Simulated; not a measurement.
# TaN: energy over the lattice constants a and c, part 4 of 4

Aim: map the energy of TaN (P-6m2, No. 187; 2 atoms in the cell) over two coordinates, and find its wells, ridges and stiffness.

DFT PBE, scalar-relativistic, plane waves, PAW. Earlier steps stand in the parts before.

## (13) Variant: pseudopotentials.kind nc, occupations.method fermi_dirac, occupations.width 0.2

input.yaml

```yaml
crystal:
  lattice:
    - [2.8617, 0.0, 0.0]
    - [-1.43085, 2.478304898, 0.0]
    - [0.0, 0.0, 3.0137]
  atoms:
    - { symbol: Ta, position: [0.3333333333, 0.6666666667, 0.5] }
    - { symbol: "N", position: [0.0, 0.0, 0.0] }
basis:
  ecutwfc: 520.0
kpoints:
  mp_grid: { grid: [18, 18, 16] }
hamiltonian:
  xc: pbe
  pseudopotentials: { kind: nc }
scf:
  occupations: { method: fermi_dirac, width: 0.2 }
output:
  forces: true
  eigenvalues: true
  stress: true
```

On the command line:

```bash
dft run input.yaml --threads 1 --pin off --max-ram 2048MiB --backend cpu --events-out ev --progress --plain --runs-dir out
```

Output (excerpt; [...] marks lines left out):

```text
Warning: basis.ecutwfc = 520 eV is below the records' recommended 1240 eV, and the density's cutoff is lower with it unless basis.ecutrho_ratio is high enough to keep the records' density cutoff: compare with a run at a higher cutoff
Warning: RAYON_NUM_THREADS=1 ignored (pool sized by the plan → 1); use --threads N
[...]
Pseudopotentials: kind: nc
Pseudopotential: Ta, nc, valence charge 27, recommended cutoff 1000 eV (normal), Ta.nc.paw
Pseudopotential: N, nc, valence charge 5, recommended cutoff 1240 eV (normal), N.nc.paw
Functional definition: PBE
[...]
--- Forces (eV/Å), atoms counted from 1 ---
  atom   1  Ta     0.00000000     0.00000000     0.00000000
  atom   2  N      0.00000000     0.00000000     0.00000000
[...]
--- Stress (GPa, compression-positive) ---
        2.468290       0.000000       0.000000
        0.000000       2.468290       0.000000
        0.000000       0.000000     -52.245797
  P = ⅓ Tr σ = -15.7697 GPa (-157.697 kbar)
--- Band table (eV; the first three rows and the last of 333) ---
  k-point 0: bands = ["-45.4692", "-10.6345", "-10.2122", "-10.2122", "6.6684", "6.6684", "7.1448", "7.6918", "7.6918", "7.9147", "8.0265", "9.1298", "22.6639", "23.2503", "23.2503", "23.9991", "29.9240", "30.2658", "30.2658", "30.4260"]
[...]
```

Run time: 24 s. Hardware: 1 thread of Arm Neoverse V1, shared host; peak memory 0.35 GiB.

| run | ending | energy change | pressure (GPa) | gap (eV) | force (eV/Å) | cycles | time |
| --- | --- | --- | --- | --- | --- | --- | --- |
| step 12 | converged | - | 6.8 | 0.00 | 0.00 | 6 | 14 s |
| variant | converged | not comparable | -15.8 | 0.00 | 0.00 | 11 | 24 s |

After a change of potentials the difference of the totals has no physical meaning; the pressure goes from 6.8 to -15.8 GPa. The smearing changed too. The cutoff is far under what these potentials recommend, so these values carry a basis error that can be large.

## (14) Point (2.950 Å, 3.014 Å)

input.yaml

```yaml
crystal:
  lattice:
    - [2.9502209615, 0.0, 0.0]
    - [-1.4751104807, 2.5549662994, 0.0]
    - [0.0, 0.0, 3.0137]
  atoms:
    - { symbol: Ta, position: [0.3333333333, 0.6666666667, 0.5] }
    - { symbol: "N", position: [0.0, 0.0, 0.0] }
basis:
  ecutwfc: 520.0
kpoints:
  mp_grid: { grid: [18, 18, 16] }
hamiltonian:
  xc: pbe
scf:
  occupations: { method: gaussian, width: 0.15 }
output:
  forces: true
  stress: true
  eigenvalues: true
```

On the command line:

```bash
dft run input.yaml --threads 1 --pin off --max-ram 2048MiB --backend cpu --events-out ev --progress --plain --runs-dir out
```

Output (excerpt; [...] marks lines left out):

```text
Warning: RAYON_NUM_THREADS=1 ignored (pool sized by the plan → 1); use --threads N
[...]
[... 4 set-up lines as earlier in the session ...]
[...]
Crystal: 2 atoms, lattice volume = 22.716 Å³
[...]
  atom   1  Ta     0.00000000     0.00000000     0.00000000
  atom   2  N      0.00000000     0.00000000     0.00000000
[...]
--- Stress (GPa, compression-positive) ---
       -4.787525       0.000000       0.000000
        0.000000      -4.787525       0.000000
        0.000000       0.000000     -28.499382
  P = ⅓ Tr σ = -12.6915 GPa (-126.915 kbar)
--- Band table (eV; the first three rows and the last of 333) ---
  k-point 0: bands = ["-49.5390", "-15.9572", "-15.5942", "-15.5942", "1.7715", "14.9634", "15.0511", "15.0511", "15.9938", "21.2287", "22.2066", "22.2066", "22.7409"]
[...]
```

It took 9.9 s on 1 thread of Arm Neoverse V1, shared host; peak memory 0.43 GiB.

On the map this point reads 40 meV/atom.

## (15) Point (2.950 Å, 2.782 Å)

input.yaml: that of step 14 with these lines changed.

```diff
@@ -4,3 +4,3 @@
     - [-1.4751104807, 2.5549662994, 0.0]
-    - [0.0, 0.0, 3.0137]
+    - [0.0, 0.0, 2.7819]
   atoms:
```

On the command line:

```bash
dft run input.yaml --threads 1 --pin off --max-ram 2048MiB --backend cpu --events-out ev --progress --plain --runs-dir out
```

Output (excerpt; [...] marks lines left out):

```text
[...]
SCF converged after 6 iterations
Free energy (F): -10318.438972 eV
[...]
E sigma→0 (E₀):  -10318.438563 eV
Entropy (-TS):   -0.000819 eV (-0.409 meV/atom)
Fermi energy:    20.876244 eV
[...]
--- Forces (eV/Å), atoms counted from 1 ---
  atom   1  Ta     0.00000000     0.00000000     0.00000000
  atom   2  N      0.00000000     0.00000000     0.00000000
[...]
--- Stress (GPa, compression-positive) ---
        6.676232       0.000000       0.000000
        0.000000       6.676232       0.000000
        0.000000       0.000000      36.622551
  P = ⅓ Tr σ = 16.6583 GPa (166.583 kbar)
--- Band table (eV; the first three rows and the last of 333) ---
  k-point 0: bands = ["-47.4842", "-13.7189", "-13.6184", "-13.6184", "2.8616", "15.8611", "15.8611", "16.6122", "18.1606", "22.9546", "24.8065", "24.8065", "25.1550"]
[...]
```

Wall time 10 s (1 thread of Arm Neoverse V1, shared host); peak memory 0.42 GiB.

That is 48 meV/atom from the zero.

## (16) Energy over the grid

25 points were computed. Energies in meV/atom, from the relaxed crystal:

| lattice constant c (Å) ↓, lattice constant a (and b) (Å) → | 2.862 | 2.906 | 2.950 | 2.994 | 3.039 |
| --- | --- | --- | --- | --- | --- |
| 3.130 | 165 | 144 | 150 | 179 | 228 |
| 3.014 | 73 | 43 | 40 | 62 | 106 |
| 2.898 | 55 | 13 | 0 | 12 | 47 |
| 2.782 | 133 | 75 | 48 | 48 | 72 |
| 2.666 | 330 | 254 | 209 | 194 | 205 |

On the same grid, pressure (GPa):

```
lattice constant c (Å) ↓, lattice constant a (and b) (Å) →  2.862  2.906  2.950  2.994  3.039
                                                     3.130     −5    −14    −22    −29    −34
                                                     3.014      7     −4    −13    −20    −27
                                                     2.898     23     11      0     −9    −17
                                                     2.782     43     29     17      6     −3
                                                     2.666     69     53     38     26     15
```

## (17) Results

The summary covers parts 1 to 4. Changes of volume or cell count from the first structure of part 1.

| quantity | value |
| --- | --- |
| relaxed cell | a = 2.950 Å, b = 2.950 Å, c = 2.898 Å, α = 90.00°, β = 90.00°, γ = 120.00° |
| space group (0.01 Å) | P-6m2 (No. 187) |
| volume | 10.92 Å³/atom |
| lowest point | (2.950 Å, 2.898 Å), 0 meV/atom |
| highest computed point | (2.862 Å, 2.666 Å), 330 meV/atom above the lowest |
| pressure (GPa) | −34 at (3.039 Å, 3.130 Å) to 69 at (2.862 Å, 2.666 Å); 0 at the lowest point |
| time for all points | 4.9 min on 1 thread, shared host |
| step 13, run with pseudopotentials.kind nc, occupations.method fermi_dirac, occupations.width 0.2 (against step 12) | converged; the pressure goes from 6.8 to -15.8 GPa |

**Reading.** The relaxed volume is 1.4 % larger than at the start. PBE usually gives cells somewhat too large. The lowest computed point is at (2.950 Å, 2.898 Å), which is the relaxed crystal itself. No other kind of well shows on this grid. The highest computed point, (2.862 Å, 2.666 Å), lies 330 meV/atom above the lowest. Round the minimum the valley is somewhat tilted: raising lattice constant a (and b) shifts the best value of lattice constant c downwards (coupling k₁₂/√(k₁₁k₂₂) about 0.2). The runs treat Ta without spin-orbit coupling.
